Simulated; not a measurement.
**K2CuBiCl6: a trial structure relaxed**

Aim: relax K2CuBiCl6 from this start, structure listed in a database for this formula (Fm-3m, No. 225), and see where it ends.

Computed with an electronic-structure code (DFT r2SCAN, scalar-relativistic, plane waves, PAW, unless a step's input says otherwise).

## 1. The system as given

It takes space group Fm-3m (No. 225, cubic). The conventional cell has a = 10.466 Å, b = 10.466 Å, c = 10.466 Å, α = 90.00°, β = 90.00°, γ = 90.00°. K (site symmetry -43m) has 12 Cl at 3.70 Å as nearest neighbours. Cu (site symmetry m-3m) is surrounded by 6 Cl at 2.51 Å. Around Bi (site symmetry m-3m) lie 6 Cl at 2.73 Å. Cl (site symmetry 4mm) is surrounded by 1 Cu at 2.51 Å and 1 Bi at 2.73 Å.

As a file:

```cif
data_structure
_symmetry_space_group_name_H-M 'P 1'
_symmetry_Int_Tables_number 1
_cell_length_a 7.4007
_cell_length_b 7.4007
_cell_length_c 7.4007
_cell_angle_alpha 60.000
_cell_angle_beta 60.000
_cell_angle_gamma 60.000
_cell_volume 286.62
loop_
_atom_site_label
_atom_site_type_symbol
_atom_site_fract_x
_atom_site_fract_y
_atom_site_fract_z
_atom_site_occupancy
K1 K 0.75000 0.75000 0.75000 1
K2 K 0.25000 0.25000 0.25000 1
Cu1 Cu 0.50000 0.50000 0.50000 1
Bi1 Bi 0.00000 0.00000 0.00000 1
Cl1 Cl 0.73942 0.26058 0.26058 1
Cl2 Cl 0.26058 0.26058 0.73942 1
Cl3 Cl 0.26058 0.73942 0.73942 1
Cl4 Cl 0.26058 0.73942 0.26058 1
Cl5 Cl 0.73942 0.26058 0.73942 1
Cl6 Cl 0.73942 0.73942 0.26058 1
```

## 2. A first look at the start

File input.yaml:

```yaml
crystal:
  lattice:
    - [0.0, 5.233107, 5.233107]
    - [5.233107, 0.0, 5.233107]
    - [5.233107, 5.233107, 0.0]
  atoms:
    - { symbol: K, position: [0.75, 0.75, 0.75] }
    - { symbol: K, position: [0.25, 0.25, 0.25] }
    - { symbol: Cu, position: [0.5, 0.5, 0.5], spin: 1.0 }
    - { symbol: Bi, position: [0.0, 0.0, 0.0] }
    - { symbol: Cl, position: [0.739423, 0.260577, 0.260577] }
    - { symbol: Cl, position: [0.260577, 0.260577, 0.739423] }
    - { symbol: Cl, position: [0.260577, 0.739423, 0.739423] }
    - { symbol: Cl, position: [0.260577, 0.739423, 0.260577] }
    - { symbol: Cl, position: [0.739423, 0.260577, 0.739423] }
    - { symbol: Cl, position: [0.739423, 0.739423, 0.260577] }
basis:
  ecutwfc: 500
kpoints:
  mp_grid: { grid: [4, 4, 4] }
hamiltonian:
  xc: r2scan
scf:
  occupations: { method: gaussian, width: 0.1 }
  lower_state_search: "off"
output:
  forces: true
  stress: true
  eigenvalues: true
  populations: true
magnetization:
  spin_polarized: true
```

Launch:

```sh
$ dft run input.yaml --threads 1 --pin off --max-ram 2560MiB --backend cpu --events-out ev --progress --plain --runs-dir out
```

The program printed:

```text
[... 61 lines left out ...]
SCF 1 converged in 17 iterations: F = -28642.993705 eV  dr2 = 4.07e-9
this state was not tested for a lower state beside it, because the mixer in use, unlike msr1, does not test its closes by its own steps (another_mixer; see scf.mixing.algorithm and scf.lower_state_search)
SCF converged after 17 iterations
Magnetization: 0.0000 μB (47.0000 up, 47.0000 down)
Absolute magnetization: 0.0000 μB (∫|ρ↑−ρ↓|, with the PAW one-centre terms)
Spin contamination: 0.0000 ħ² per cell (⟨S²⟩ above its minimum at these occupations)
Per-site moments (μB) at R_I (Å): [(-4.764393137039447e-8, 1.5270836455573797), (-4.764393167845407e-8, 1.5270836455573797), (-4.39950696860377e-7, 1.0336640962403252), (-5.587289580348346e-7, 1.1249925412596748), (7.346446282978737e-7, 1.0336640962403252), (7.346446283103049e-7, 1.0336640962403252), (7.346446283227555e-7, 1.0336640962403254), (7.346446283725904e-7, 1.0336640962403252), (7.346446282262111e-7, 1.0336640962403254), (7.346446282828975e-7, 1.0336640962403254)]
Free energy (F): -28642.993705 eV
Harris-Foulkes:  -28642.993705 eV  (|F-HF|=1.41e-9)
Internal energy: -28642.993705 eV  (E = F + TS)
E sigma→0 (E₀):  -28642.993705 eV
Fermi energy:    5.035389 eV
--- Per-component energies (eV) ---
  E_band       = -1149.720482
  E_kinetic    = 2069.175354
  E_local      = -11562.597364  (includes V_loc(G=0)·N_el)
  E_nonlocal   = 1175.893589
  E_hartree    = 4691.297570
  E_xc         = -1114.816381
  E_vxc        = -1458.144337  (∫ρ·V_xc dr)
  E_paw        = -17958.416935  (= ΣΔE_a)
  E_vpaw       = -841.229940  (= ΣTr[D̂ρ^β])
  E_aug_tail   = 0.000068  (compensation charges beyond the density's cutoff)
  E_vtau       = 84.580643  (kinetic-family band-sum trace: ∫τ·v_τ [+ j·A + Jᵃ·Aᵃ] dr)
  E_ewald      = -5942.893234
  E_core_change = -0.636372  (= ΣΔE_core)
  E_smearing   = -0.000000  (= −TS)
  E_closure    = 0.000000  (closes the sum)
  Σ components = -28642.993705   (vs F -28642.993705, Δ=0.00e0)
--- Forces (eV/Å), atoms counted from 1 ---
  atom   1  K      0.00000000     0.00000000     0.00000000
  atom   2  K      0.00000000     0.00000000     0.00000000
  atom   3  Cu     0.00000000     0.00000000     0.00000000
  atom   4  Bi     0.00000000    -0.00000000    -0.00000000
  atom   5  Cl    -0.01509643    -0.00000000    -0.00000000
  atom   6  Cl     0.00000000     0.00000000    -0.01509643
  atom   7  Cl     0.01509643    -0.00000000    -0.00000000
  atom   8  Cl     0.00000000    -0.01509643     0.00000000
  atom   9  Cl    -0.00000000     0.01509643     0.00000000
  atom  10  Cl     0.00000000    -0.00000000     0.01509643
  max |Σ_I F_I| component: 1.62e-17 eV/Å
--- Stress (GPa, compression-positive) ---
       -1.045529       0.000000      -0.000000
       -0.000000      -1.045529      -0.000000
        0.000000       0.000000      -1.045529
  P = ⅓ Tr σ = -1.0455 GPa (-10.455 kbar)
--- Band table (eV; the first three rows and the last of 16) ---
  k-point 0 ↑: bands = ["-110.1876", "-66.0739", "-66.0739", "-66.0739", "-27.3597", "-27.3589", "-20.3723", "-20.3723", "-20.3352", "-20.3352", "-20.3352", "-12.3420", "-11.6143", "-11.6143", "-11.6143", "-11.3287", "-11.3287", "-10.0579", "-10.0579", "-10.0579", "-10.0482", "-10.0482", "-10.0482", "-7.1060", "-1.2918", "-1.2918", "-1.2918", "-0.0132", "-0.0132", "-0.0132", "0.1693", "0.3956", "0.3956", "1.2085", "1.2085", "1.2085", "1.3282", "1.3282", "1.3282", "1.8312", "1.8312", "1.8312", "3.3585", "3.3585", "3.3585", "4.1289", "4.1289", "6.3951", "6.3951", "6.3951", "7.6063", "9.0313", "9.5551", "9.5551", "10.0483", "10.3804", "10.3804", "10.3804"]
  k-point 1 ↑: bands = ["-110.1876", "-66.0739", "-66.0739", "-66.0739", "-27.3596", "-27.3590", "-20.3724", "-20.3724", "-20.3352", "-20.3352", "-20.3352", "-12.2665", "-11.7340", "-11.5794", "-11.5794", "-11.3722", "-11.3722", "-10.0534", "-10.0534", "-10.0461", "-10.0461", "-10.0458", "-10.0413", "-7.0021", "-1.7076", "-1.1258", "-1.1258", "0.0325", "0.0877", "0.0877", "0.2815", "0.2815", "0.3607", "1.0233", "1.0233", "1.2892", "1.3674", "1.3674", "1.4928", "1.6555", "1.6555", "1.7335", "3.3661", "3.3821", "3.3821", "3.8555", "3.8555", "6.0123", "7.0226", "7.0226", "8.1133", "9.3456", "9.8796", "9.8796", "10.0957", "10.6040", "10.6630", "10.6630"]
  k-point 2 ↑: bands = ["-110.1876", "-66.0739", "-66.0739", "-66.0739", "-27.3593", "-27.3593", "-20.3724", "-20.3724", "-20.3352", "-20.3352", "-20.3352", "-12.1322", "-11.9103", "-11.5145", "-11.5145", "-11.4455", "-11.4455", "-10.0469", "-10.0469", "-10.0461", "-10.0461", "-10.0358", "-10.0334", "-6.8949", "-2.0191", "-0.8977", "-0.8977", "0.0122", "0.0122", "0.1978", "0.2097", "0.3760", "0.3760", "0.7343", "0.7343", "1.4326", "1.4326", "1.4555", "1.4699", "1.4699", "1.5503", "1.8239", "3.3580", "3.3943", "3.3943", "3.6738", "3.6738", "5.6268", "7.6276", "7.6276", "9.1031", "9.1456", "10.5812", "10.5812", "10.5850", "10.6075", "10.6075", "10.7327"]
  k-point 7 ↓: bands = ["-110.1876", "-66.0739", "-66.0739", "-66.0739", "-27.3593", "-27.3593", "-20.3724", "-20.3723", "-20.3352", "-20.3352", "-20.3352", "-12.0822", "-11.8264", "-11.6310", "-11.6310", "-11.4293", "-11.4000", "-10.0450", "-10.0450", "-10.0414", "-10.0414", "-10.0333", "-10.0300", "-6.8456", "-1.5953", "-1.0276", "-1.0276", "-0.2652", "0.0942", "0.0981", "0.0981", "0.6347", "0.7498", "0.7498", "0.9856", "1.0355", "1.0680", "1.0690", "1.0690", "1.5527", "1.5527", "1.6567", "3.4052", "3.4052", "3.4570", "3.7564", "4.3774", "6.8555", "7.0621", "7.0621", "9.7981", "9.7981", "9.9637", "10.1606", "10.3395", "11.0569", "11.0569", "11.3392"]
--- Löwdin populations: 10 sites ---
  site symbol       q [e]    m [muB]
     0      K      8.2151    -0.0000
     1      K      8.2151    -0.0000
     2     Cu     18.2970    -0.0000
     3     Bi     13.8338    -0.0000
     4     Cl      7.5176     0.0000
     5     Cl      7.5176     0.0000
     6     Cl      7.5176     0.0000
     7     Cl      7.5176     0.0000
     8     Cl      7.5176     0.0000
     9     Cl      7.5176     0.0000
  spilling = 0.003549 (of n_electrons = 94.000000)
```

Run time: 2.8 min. Hardware: 1 thread of Intel Xeon at 2.50GHz (Skylake/Cascade Lake), shared host; peak memory 1.5 GiB.

By site:

```tsv
atom	Löwdin electrons
K1	8.22
K2	8.22
Cu3	18.30
Bi4	13.83
Cl5	7.52
Cl6	7.52
Cl7	7.52
Cl8	7.52
Cl9	7.52
Cl10	7.52
```

The Löwdin counts miss 0.33 of the 94 electrons, which the atomic orbitals do not span, so they are no charges.

Read-out: pressure -1.0 GPa, largest force 0.02 eV/Å, gap on this mesh 1.18 eV. The gap decides the next run's mesh: 6×6×6 points and a smearing of 0.02 eV.

(Continued in part 2 of 2.)
